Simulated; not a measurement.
# Mo2N: the cost of one run

Program: an electronic-structure code. Level of theory: DFT r2SCAN, scalar-relativistic, plane waves, PAW. These are calculated values, not measurements.

2 further runs of the same task are left out: 2 set aside as unsound or not needed.

### 1 The starting structure

The structure is trigonal, space group R-3m (No. 166). Conventional cell: a = 2.881 Å, b = 2.881 Å, c = 14.973 Å, α = 90.00°, β = 90.00°, γ = 120.00°. Around Mo (site symmetry 3m) lie 3 N at 2.15 Å. N (site symmetry -3m) has 6 Mo at 2.15 Å as nearest neighbours.

Coordinates:

```
Mo N
1.0
    -2.88057    0.00000    0.00000
     0.00000    4.98929    0.00000
     1.44029   -0.83155   -4.99083
Mo N
4 2
Cartesian
  -1.4403 4.1577 -1.3550
  0.0000 1.6631 -1.3550
  -1.4403 2.4946 -3.6358
  0.0000 0.0000 -3.6358
  -1.4403 2.4946 0.0000
  0.0000 0.0000 0.0000
```

It goes back to an entry of the Materials Project, which need not be the stable form.

It is built from the cell relaxed beforehand with the same method (11.95 Å³/atom).

### 2 The undisturbed cell

input.yaml

```yaml
crystal:
  lattice:
    - [-2.8805703995, 0.0, 0.0]
    - [0.0, 4.9892942867, 0.0]
    - [1.4402851998, -0.8315490478, -4.9908339745]
  atoms:
    - { symbol: Mo, position: [0.6357506685, 0.8785835562, 0.271501337] }
    - { symbol: Mo, position: [0.1357506685, 0.3785835562, 0.271501337] }
    - { symbol: Mo, position: [0.8642493315, 0.6214164438, 0.728498663] }
    - { symbol: Mo, position: [0.3642493315, 0.1214164438, 0.728498663] }
    - { symbol: "N", position: [0.5, 0.5, 0.0] }
    - { symbol: "N", position: [0.0, 0.0, 0.0] }
basis:
  ecutwfc: 500
kpoints:
  mp_grid: { grid: [12, 8, 12] }
hamiltonian:
  xc: r2scan
scf:
  occupations: { method: gaussian, width: 0.15 }
output:
  forces: true
  stress: true
  eigenvalues: true
  write_density: true
  write_potential: true
  elf: true
  volumetric_format: npy
```

Launch:

```console
dft run input.yaml --threads 2 --pin off --max-ram 5120MiB --backend cpu --events-out ev --progress --plain --runs-dir out
```

Q: Estimate wall time and peak memory on 2 threads of Intel Xeon 6975P-C (Granite Rapids), shared host.

About 28 s, with a peak of 1.1 GiB.
